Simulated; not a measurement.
# FeCo3: how settings move the results, part 2 of 2

This session on FeCo3 sets out to sweep the k-point mesh shifted by half a step.

DFT r2SCAN, scalar-relativistic, plane waves, PAW. The steps go on from the part before.

## (5) K-point mesh shifted by half a step set to 10×10×10

File input.yaml:

```yaml
crystal:
  lattice:
    - [3.53570262, 0.0, 0.0]
    - [0.0, 3.53570262, 0.0]
    - [0.0, 0.0, 3.53570262]
  atoms:
    - { symbol: Fe, position: [0.0, 0.0, 0.0], spin: 3.21 }
    - { symbol: Co, position: [0.5, 0.5, 0.0], spin: 2.09 }
    - { symbol: Co, position: [0.5, 0.0, 0.5], spin: 2.09 }
    - { symbol: Co, position: [0.0, 0.5, 0.5], spin: 2.09 }
basis:
  ecutwfc: 500
kpoints:
  mp_grid: { grid: [10, 10, 10], shift: [0.5, 0.5, 0.5] }
hamiltonian:
  xc: r2scan
scf:
  occupations: { method: gaussian, width: 0.1 }
output:
  forces: true
  stress: true
  eigenvalues: true
  populations: true
magnetization:
  spin_polarized: true
```

On the command line:

```console
> dft run input.yaml --threads 1 --pin off --max-ram 2560MiB --backend cpu --events-out ev --progress --plain --runs-dir out
```

The program printed:

```text
Warning: RAYON_NUM_THREADS=1 ignored (pool sized by the plan → 1); use --threads N
Engine: dft, x86_64-unknown-linux-gnu
Pseudopotentials: kind: paw
Pseudopotential: Fe, paw, valence charge 16, recommended cutoff 500 eV (meta_gga), Fe.paw
Pseudopotential: Co, paw, valence charge 17, recommended cutoff 500 eV (meta_gga), Co.paw
Functional definition: r2SCAN
  parameter k0 = 0.174
  parameter k1 = 0.065
  parameter a1 = 4.9479
  exchange = r2scan_x(k0 = k0, k1 = k1, a1 = a1)
  correlation = r2scan_c
Crystal: 4 atoms, lattice volume = 44.201 Å³
Basis set: ecut = 500 eV, 1141 PW (Γ), exchange–correlation on 108×108×108 points (64 copies of the dense FFT grid, shifted against one another)
Bands: 46, of which v1, the nominal top of the filled ones, is band 34 counted from 1 (33 counted from 0)
Symmetry: 48 space group operations
Space group: Pm-3m (ITA 221), of the structure as read, at distance tolerance 3.5e-5 Å
Magnetic group: BNS 221.92 (UNI 1594), of the structure as read, at distance tolerance 3.5e-5 Å
k-points: 35 of 1000
Non-local potential: Fe, projectors of the file, l = 0: 3, l = 1: 2, l = 2: 3, l = 3: 1
Non-local potential: Co, projectors of the file, l = 0: 3, l = 1: 2, l = 2: 3, l = 3: 1
PAW form: soft (Blöchl's): semilocal exchange-correlation on the pseudo side does not see the compensation charge
PAW frozen core: Fe, regenerated for the run's functional (the file was generated under x = pbe(κ = 0.804, μ = 0.2195149727645171), c = pbe(β = 0.06672455060314922))
PAW frozen core: Co, regenerated for the run's functional (the file was generated under x = pbe(κ = 0.804, μ = 0.2195149727645171), c = pbe(β = 0.06672455060314922))
PAW one-centre angular grid: Fe, 590 points (default); XC on 160 Gauss nodes
PAW one-centre angular grid: Co, 590 points (default); XC on 160 Gauss nodes
Initial density: superposition of atomic densities (chi_scale 0.1, normalization cell)
Starting moments: Σ|m| = 9.48 μB on 4 of 4 sites
Initial wavefunctions: pseudopotential atomic-orbital guess
Functional: x = r2scan, c = r2scan; τ floored in thin density (d = 2e-4 eV/Å³)
SCF iter   1: F=—  HF=-19878.700776 eV  |F-HF|=—  |Δ(HF+E_count)|=         —  Δρ=9.23e-2 (↑2.71e-2 ↓9.23e-2)  dr2=3.58e0  dr2_τ=3.00e-2  dr2_m=5.42e-1  M=8.724 μB ∫|m|=9.136 μB  β_m=1.00  ethr=3.10e-3  ⟨swp⟩=5.9  Hψ=10741  notcnv=0  defer=16
Mixer restart at iter 1: flushing history
preconditioner: auto → Kerker (q_TF=auto, 2.924 Å⁻¹)  [metal: Δε(μ)=0.011 eV  Ē_g=9.538 eV  σ=0.100 eV  W_gap=0.06  n_scr=18 (ndim 8)  ℏωp=33.0 eV  f_vac=0.000  D(μ)=3.64/eV (n_scr^D=32)]
spin=Collinear: Kerker preconditioning applied to the charge; magnetization (m = ρ↑ − ρ↓) channel mixes plain (no charge-response kernel on spin).
SCF iter   2: F=—  HF=-19878.195929 eV  |F-HF|=—  |Δ(HF+E_count)|=   5.05e-1  Δρ=2.65e-2 (↑9.49e-3 ↓2.65e-2)  dr2=3.33e-1  dr2_τ=2.69e-2  dr2_m=5.56e-2  M=8.541 μB ∫|m|=9.410 μB  β_m=1.00  ethr=3.10e-3  ⟨swp⟩=2.4  Hψ=5474  notcnv=0  defer=261  κ⁻¹=1.0e0(r=1)
SCF iter   3: F=—  HF=-19879.183999 eV  |F-HF|=—  |Δ(HF+E_count)|=   9.88e-1  Δρ=1.16e-2 (↑8.41e-3 ↓1.16e-2)  dr2=5.70e-2  dr2_τ=1.93e-3  dr2_m=2.32e-3  M=8.421 μB ∫|m|=9.485 μB  β_m=1.00  ethr=4.97e-4  ⟨swp⟩=2.2  Hψ=4617  notcnv=0  defer=262  κ⁻¹=2.9e-2(r=2)
SCF iter   4: F=—  HF=-19879.663457 eV  |F-HF|=—  |Δ(HF+E_count)|=         —  Δρ=2.51e-2 (↑8.39e-3 ↓2.51e-2)  dr2=2.03e-1  dr2_τ=1.56e-3  dr2_m=4.70e-2  M=8.601 μB ∫|m|=9.660 μB  β_m=1.00  ethr=8.51e-5  ⟨swp⟩=2.0  Hψ=5204  notcnv=0  defer=262
Mixer restart at iter 4: flushing history
SCF iter   5: F=—  HF=-19880.632483 eV  |F-HF|=—  |Δ(HF+E_count)|=   9.69e-1  Δρ=4.94e-2 (↑2.47e-2 ↓4.94e-2)  dr2=1.25e0  dr2_τ=3.53e-3  dr2_m=9.52e-2  M=8.244 μB ∫|m|=9.340 μB  β_m=1.00  ethr=7.46e-5  ⟨swp⟩=2.0  Hψ=6213  notcnv=0  defer=262
SCF iter   6: F=—  HF=-19880.555988 eV  |F-HF|=—  |Δ(HF+E_count)|=   7.65e-2  Δρ=1.74e-2 (↑1.21e-2 ↓1.74e-2)  dr2=2.55e-1  dr2_τ=1.23e-2  dr2_m=3.26e-3  M=8.214 μB ∫|m|=9.283 μB  β_m=1.00  ethr=7.46e-5  ⟨swp⟩=2.5  Hψ=6877  notcnv=0  defer=265  κ⁻¹=1.0e0(r=1)
SCF iter   7: F=—  HF=-19880.614552 eV  |F-HF|=—  |Δ(HF+E_count)|=   5.86e-2  Δρ=5.74e-3 (↑5.09e-3 ↓5.74e-3)  dr2=4.45e-2  dr2_τ=3.06e-4  dr2_m=9.39e-5  M=8.189 μB ∫|m|=9.239 μB  β_m=1.00  ethr=7.46e-5  ⟨swp⟩=2.0  Hψ=6207  notcnv=0  defer=265  κ⁻¹=5.0e-2(r=2)
SCF iter   8: F=—  HF=-19880.622756 eV  |F-HF|=—  |Δ(HF+E_count)|=   8.20e-3  Δρ=3.27e-3 (↑3.08e-3 ↓3.27e-3)  dr2=1.44e-2  dr2_τ=2.40e-4  dr2_m=2.80e-5  M=8.170 μB ∫|m|=9.214 μB  β_m=1.00  ethr=6.64e-5  ⟨swp⟩=1.6  Hψ=3741  notcnv=0  defer=265  κ⁻¹=2.0e-3(r=3)
SCF iter   9: F=—  HF=-19880.615600 eV  |F-HF|=—  |Δ(HF+E_count)|=   7.16e-3  Δρ=2.72e-3 (↑1.88e-3 ↓2.72e-3)  dr2=2.56e-3  dr2_τ=9.46e-5  dr2_m=1.23e-4  M=8.149 μB ∫|m|=9.181 μB  β_m=1.00  ethr=2.14e-5  ⟨swp⟩=2.0  Hψ=5434  notcnv=0  defer=265  κ⁻¹=7.5e-4(r=4)
SCF iter  10: F=—  HF=-19880.618272 eV  |F-HF|=—  |Δ(HF+E_count)|=   2.67e-3  Δρ=2.23e-3 (↑1.70e-3 ↓2.23e-3)  dr2=3.14e-3  dr2_τ=2.40e-5  dr2_m=6.12e-5  M=8.150 μB ∫|m|=9.179 μB  β_m=1.00  ethr=3.82e-6  ⟨swp⟩=2.0  Hψ=5301  notcnv=0  defer=265  κ⁻¹=5.3e-5(r=5)
SCF iter  11: F=—  HF=-19880.621212 eV  |F-HF|=—  |Δ(HF+E_count)|=   2.94e-3  Δρ=7.16e-4 (↑4.48e-4 ↓7.16e-4)  dr2=4.04e-4  dr2_τ=5.88e-6  dr2_m=1.15e-5  M=8.163 μB ∫|m|=9.196 μB  β_m=1.00  ethr=3.82e-6  ⟨swp⟩=2.0  Hψ=5283  notcnv=0  defer=265  κ⁻¹=3.3e-5(r=6)
SCF iter  12: F=—  HF=-19880.620747 eV  |F-HF|=—  |Δ(HF+E_count)|=   4.65e-4  Δρ=5.61e-4 (↑4.18e-4 ↓5.61e-4)  dr2=2.53e-4  dr2_τ=1.36e-6  dr2_m=8.86e-6  M=8.166 μB ∫|m|=9.200 μB  β_m=1.00  ethr=6.04e-7  ⟨swp⟩=2.0  Hψ=5365  notcnv=0  defer=265  κ⁻¹=1.8e-5(r=7)
SCF iter  13: F=—  HF=-19880.621322 eV  |F-HF|=—  |Δ(HF+E_count)|=   5.75e-4  Δρ=2.92e-4 (↑2.41e-4 ↓2.92e-4)  dr2=9.14e-5  dr2_τ=4.51e-7  dr2_m=2.24e-6  M=8.159 μB ∫|m|=9.191 μB  β_m=1.00  ethr=3.78e-7  ⟨swp⟩=2.0  Hψ=5519  notcnv=0  defer=265  κ⁻¹=4.7e-6(r=8)
SCF iter  14: F=—  HF=-19880.621298 eV  |F-HF|=—  |Δ(HF+E_count)|=   2.37e-5  Δρ=1.23e-4 (↑8.40e-5 ↓1.23e-4)  dr2=1.01e-5  dr2_τ=1.36e-7  dr2_m=2.46e-7  M=8.158 μB ∫|m|=9.191 μB  β_m=1.00  ethr=1.36e-7  ⟨swp⟩=2.0  Hψ=4437  notcnv=0  defer=265  κ⁻¹=1.0e-5(r=8)
SCF iter  15: F=—  HF=-19880.621326 eV  |F-HF|=—  |Δ(HF+E_count)|=   2.78e-5  Δρ=9.78e-5 (↑5.51e-5 ↓9.78e-5)  dr2=7.65e-6  dr2_τ=4.47e-8  dr2_m=3.02e-7  M=8.159 μB ∫|m|=9.192 μB  β_m=1.00  ethr=1.51e-8  ⟨swp⟩=2.0  Hψ=5456  notcnv=0  defer=265  κ⁻¹=9.0e-6(r=8)
SCF iter  16: F=—  HF=-19880.621326 eV  |F-HF|=—  |Δ(HF+E_count)|=   2.85e-7  Δρ=5.25e-5 (↑2.52e-5 ↓5.25e-5)  dr2=2.28e-6  dr2_τ=8.10e-9  dr2_m=9.89e-8  M=8.160 μB ∫|m|=9.193 μB  β_m=1.00  ethr=1.14e-8  ⟨swp⟩=2.0  Hψ=4706  notcnv=0  defer=265  κ⁻¹=1.5e-6(r=8)
SCF iter  17: F=—  HF=-19880.621324 eV  |F-HF|=—  |Δ(HF+E_count)|=   1.49e-6  Δρ=2.56e-5 (↑1.68e-5 ↓2.56e-5)  dr2=3.70e-7  dr2_τ=3.71e-9  dr2_m=1.89e-8  M=8.160 μB ∫|m|=9.193 μB  β_m=1.00  ethr=3.40e-9  ⟨swp⟩=2.2  Hψ=3970  notcnv=0  defer=265  κ⁻¹=8.5e-6(r=8)
SCF iter  18: F=—  HF=-19880.621327 eV  |F-HF|=—  |Δ(HF+E_count)|=   2.59e-6  Δρ=9.05e-6 (↑5.71e-6 ↓9.05e-6)  dr2=4.97e-8  dr2_τ=1.48e-9  dr2_m=4.17e-9  M=8.160 μB ∫|m|=9.192 μB  β_m=1.00  ethr=5.53e-10  ⟨swp⟩=2.1  Hψ=5601  notcnv=0  defer=265  κ⁻¹=7.1e-7(r=8)
SCF iter  19: F=—  HF=-19880.621327 eV  |F-HF|=—  |Δ(HF+E_count)|=   1.08e-8  Δρ=9.39e-6 (↑3.85e-6 ↓9.39e-6)  dr2=4.93e-8  dr2_τ=3.88e-10  dr2_m=5.15e-9  M=8.160 μB ∫|m|=9.192 μB  β_m=1.00  ethr=7.42e-11  ⟨swp⟩=2.1  Hψ=4791  notcnv=0  defer=265  κ⁻¹=1.3e-6(r=8)
SCF iter  20: F=—  HF=-19880.621327 eV  |F-HF|=—  |Δ(HF+E_count)|=   2.15e-7  Δρ=4.79e-6 (↑2.20e-6 ↓4.79e-6)  dr2=1.76e-8  dr2_τ=8.90e-11  dr2_m=1.06e-9  M=8.160 μB ∫|m|=9.193 μB  β_m=1.00  ethr=7.36e-11  ⟨swp⟩=2.0  Hψ=4998  notcnv=0  defer=265  κ⁻¹=1.3e-6(r=8)
SCF iter  21: F=-19880.621327 eV  HF=-19880.621327 eV  |F-HF|=1.02e-8  |Δ(HF+E_count)|=   1.15e-8  Δρ=4.64e-6 (↑1.53e-6 ↓4.64e-6)  dr2=1.47e-8  dr2_τ=7.59e-11  dr2_m=1.09e-9  M=8.160 μB ∫|m|=9.193 μB  ethr=2.63e-11  ⟨swp⟩=7.7  Hψ=12554  notcnv=0
SCF 1 converged in 21 iterations: F = -19880.621327 eV  dr2 = 1.47e-8
this state was not tested for a lower state beside it, because the mixer in use, unlike msr1, does not test its closes by its own steps (another_mixer; see scf.mixing.algorithm and scf.lower_state_search)
SCF converged after 21 iterations
Magnetization: 8.1596 μB (37.5798 up, 29.4202 down)
Absolute magnetization: 9.1971 μB (∫|ρ↑−ρ↓|, with the PAW one-centre terms)
Spin contamination: 0.2760 ħ² per cell (⟨S²⟩ above its minimum at these occupations)
Per-site moments (μB) at R_I (Å): [(2.917930483596914, 1.0312992107801802), (1.8972351796127704, 1.0312992107801802), (1.8972351796127698, 1.0312992107801802), (1.89723517961277, 1.0312992107801802)]
Free energy (F): -19880.621327 eV
Harris-Foulkes:  -19880.621327 eV  (|F-HF|=1.02e-8)
Internal energy: -19880.611725 eV  (E = F + TS)
E sigma→0 (E₀):  -19880.616526 eV
Entropy (-TS):   -0.009603 eV (-2.401 meV/atom)
Fermi energy:    18.745257 eV
--- Per-component energies (eV) ---
  E_band       = -1048.124200
  E_kinetic    = 1710.419013
  E_local      = -10623.835420  (includes V_loc(G=0)·N_el)
  E_nonlocal   = 1593.388460
  E_hartree    = 4459.285371
  E_xc         = -585.824206
  E_vxc        = -857.470868  (∫ρ·V_xc dr)
  E_paw        = -5951.823052  (= ΣΔE_a)
  E_vpaw       = -1845.456469  (= ΣTr[D̂ρ^β])
  E_aug_tail   = 0.000377  (compensation charges beyond the density's cutoff)
  E_vtau       = 56.254774  (kinetic-family band-sum trace: ∫τ·v_τ [+ j·A + Jᵃ·Aᵃ] dr)
  E_ewald      = -10481.047173
  E_core_change = -1.175094  (= ΣΔE_core)
  E_smearing   = -0.009603  (= −TS)
  E_closure    = 0.000000  (closes the sum)
  Σ components = -19880.621327   (vs F -19880.621327, Δ=0.00e0)
--- Forces (eV/Å), atoms counted from 1 ---
  atom   1  Fe    -0.00000000     0.00000000    -0.00000000
  atom   2  Co     0.00000000     0.00000000    -0.00000000
  atom   3  Co     0.00000000    -0.00000000     0.00000000
  atom   4  Co     0.00000000    -0.00000000     0.00000000
  max |Σ_I F_I| component: 6.67e-28 eV/Å
--- Stress (GPa, compression-positive) ---
        0.109081      -0.000000       0.000000
       -0.000000       0.109081       0.000000
        0.000000      -0.000000       0.109081
  P = ⅓ Tr σ = 0.1091 GPa (1.091 kbar)
--- Band table (eV; the first three rows and the last of 70) ---
  k-point 0 ↑: bands = ["-81.6339", "-81.5868", "-81.5868", "-73.9633", "-43.5888", "-43.5831", "-43.5831", "-43.3259", "-43.3259", "-43.3225", "-43.3175", "-43.3138", "-43.3138", "-38.6463", "-38.6460", "-38.6460", "9.3314", "12.6203", "12.6203", "12.7018", "13.4272", "13.4272", "13.4315", "15.3255", "15.3785", "15.3785", "16.1161", "16.1161", "16.8621", "16.8995", "16.8995", "17.3832", "17.3832", "17.4956", "17.5226", "17.6464", "17.6464", "21.0610", "21.0610", "21.0702", "28.3179", "28.3179", "28.3702", "32.9462", "32.9462", "33.1780"]
  k-point 1 ↑: bands = ["-81.6318", "-81.5889", "-81.5868", "-73.9633", "-43.5892", "-43.5794", "-43.5728", "-43.3310", "-43.3302", "-43.3222", "-43.3207", "-43.3149", "-43.3142", "-38.6477", "-38.6464", "-38.6463", "9.6010", "12.7023", "12.7559", "12.8236", "13.5123", "13.5301", "13.5351", "15.2303", "15.4503", "15.4530", "16.0284", "16.1583", "16.7431", "16.7675", "16.8404", "16.9508", "16.9584", "17.2846", "17.4468", "17.5081", "17.6553", "19.8579", "21.7655", "21.7686", "28.3852", "28.4065", "29.9457", "31.5766", "31.6761", "33.3467"]
  k-point 2 ↑: bands = ["-81.6280", "-81.5926", "-81.5868", "-73.9633", "-43.5858", "-43.5733", "-43.5592", "-43.3418", "-43.3378", "-43.3248", "-43.3196", "-43.3183", "-43.3150", "-38.6498", "-38.6469", "-38.6468", "10.1237", "12.7936", "12.9987", "13.0645", "13.6768", "13.7350", "13.7415", "15.0403", "15.5850", "15.5951", "15.8887", "16.2375", "16.2587", "16.2630", "16.5610", "16.5876", "16.7413", "16.9324", "17.2242", "17.4896", "17.6570", "18.3739", "22.8436", "22.8437", "28.4937", "28.5072", "30.0775", "30.1658", "32.2716", "32.3630"]
  k-point 34 ↓: bands = ["-78.5157", "-78.5143", "-78.5143", "-69.5211", "-40.6062", "-40.4566", "-40.4561", "-40.4561", "-40.3117", "-40.3117", "-40.2534", "-40.2534", "-40.2528", "-34.2498", "-34.2494", "-34.2494", "13.9571", "14.1272", "14.1348", "14.1348", "17.4022", "17.5121", "17.5475", "17.5475", "17.8459", "17.8459", "17.9304", "17.9373", "17.9373", "18.1588", "18.1976", "18.1976", "20.3470", "20.4218", "20.4218", "20.7430", "20.7430", "20.9337", "20.9652", "20.9652", "26.3280", "26.3280", "26.4504", "26.8223", "39.6796", "39.6796"]
--- Löwdin populations: 4 sites ---
  site symbol       q [e]    m [muB]
     0     Fe     15.7331     2.9343
     1     Co     16.7576     1.8803
     2     Co     16.7576     1.8803
     3     Co     16.7576     1.8803
  spilling = 0.014838 (of n_electrons = 67.000000)
```

Wall time 21 s (1 thread of Intel Xeon 6975P-C (Granite Rapids), shared host); peak memory 0.58 GiB.

Read-out: -4970.1541 eV/atom at zero smearing, pressure 0.11 GPa and no gap on the mesh. Site moments in spheres: Fe +2.92, Co +1.90 (×3) μB; cell moment 8.16 μB. The log warns that the state wasn't tested for a lower one.

## (6) What the k-point mesh shifted by half a step changes

Energies are per atom, extrapolated to zero smearing, and count from the base run (12×12×12 mesh through Γ, Gaussian smearing of 0.1 eV). Pressure is positive in compression.

| shifted mesh | ΔE (meV/atom) | pressure (GPa) | cell moment (μB) | irreducible points | SCF cycles | CPU time |
| --- | --- | --- | --- | --- | --- | --- |
| 6×6×6 | -2.19 | -0.64 | 8.02 | 10 | 21 | 8.3 s |
| 8×8×8 | -1.23 | 0.24 | 8.14 | 20 | 21 | 14 s |
| 10×10×10 | -0.75 | 0.11 | 8.16 | 35 | 21 | 21 s |

CPU times come from a shared host, so they are rough.

## (7) Outcome

The summary covers parts 1 to 2.

```
                                                 quantity                    value
largest energy shift, k-point mesh shifted by half a step  -2.19 meV/atom at 6×6×6
```

What this shows: The densest shifted mesh lands 0.75 meV/atom from the base run. The cell's moment varies from 8.02 to 8.16 μB over the series. Other magnetic orders or occupations could lie lower; they were not searched in full.
